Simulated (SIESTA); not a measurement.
# MoPd under changes of volume

One of the cells (15.434 Å³/atom); the others are scaled copies at fixed shape and fractional positions:

```
CELL_PARAMETERS angstrom
2.79390 0.00000 0.00000
-1.39695 2.41958 0.00000
0.00000 0.00000 4.56637
ATOMIC_POSITIONS crystal
Pd 0.33333 0.66667 0.00000
Mo 0.66667 0.33333 0.50000
```

The cell comes from a database or a generator and needn't be the stable form of this composition.

- Program: SIESTA 5.4.2
- Functional: PBEsol
- Potentials or basis: PseudoDojo 0.4 standard (PBEsol files)
- Basis: DZP (energy shift 0.003 Ry; two zetas on semicore shells)
- Grid cutoff: 800 Ry
- Energy shift: 0.003 Ry
- k mesh: 11 × 11 × 6
- Occupations: fermi-dirac, width 0.05 eV
- Spin: no spin polarisation

| volume (Å³/atom) | energy over the lowest point (meV/atom) | pressure (GPa) |
| --- | --- | --- |
| 14.508 | 5.84 | 6.2 |
| 14.817 | 0.00 | 0.2 |
| 15.126 | 4.59 | -4.7 |
| 15.434 | ? | ? |
| 15.743 | 39.81 | -13.2 |
| 16.052 | 68.77 | -16.6 |
| 16.361 | 103.85 | -19.5 |

What does the run at 15.434 Å³/atom give?

Energy over the lowest point 18.14 meV/atom; pressure -9.2 GPa.

Worked out: A Birch-Murnaghan fit of order 3 (a polynomial in V^(-2/3)) to the other rows has its minimum at 14.83 Å³/atom with B0 = V·E''(V) = 256 GPa and B' = 4.9 at fixed shape and positions, which overstates the stiffness. It gives 18.16 meV/atom at 15.434 Å³/atom, against the run's 18.14, and -dE/dV = -9.2 GPa, against -9.2.

Energies are extrapolated to zero smearing.

Caveats: the basis of atomic orbitals isn't converged, which shifts pressures, moduli and gaps.

Run times: 7 timed runs behind this (PBEsol single point; inputs of 2 atoms) needed 1.7 to 2.2 min of wall time each (median 1.9 min), on one thread of Arm Neoverse V1. Launch command of the longest: `siesta < MoPd.fdf > MoPd.out 2>&1`. The hosts were shared, so the times are rough.
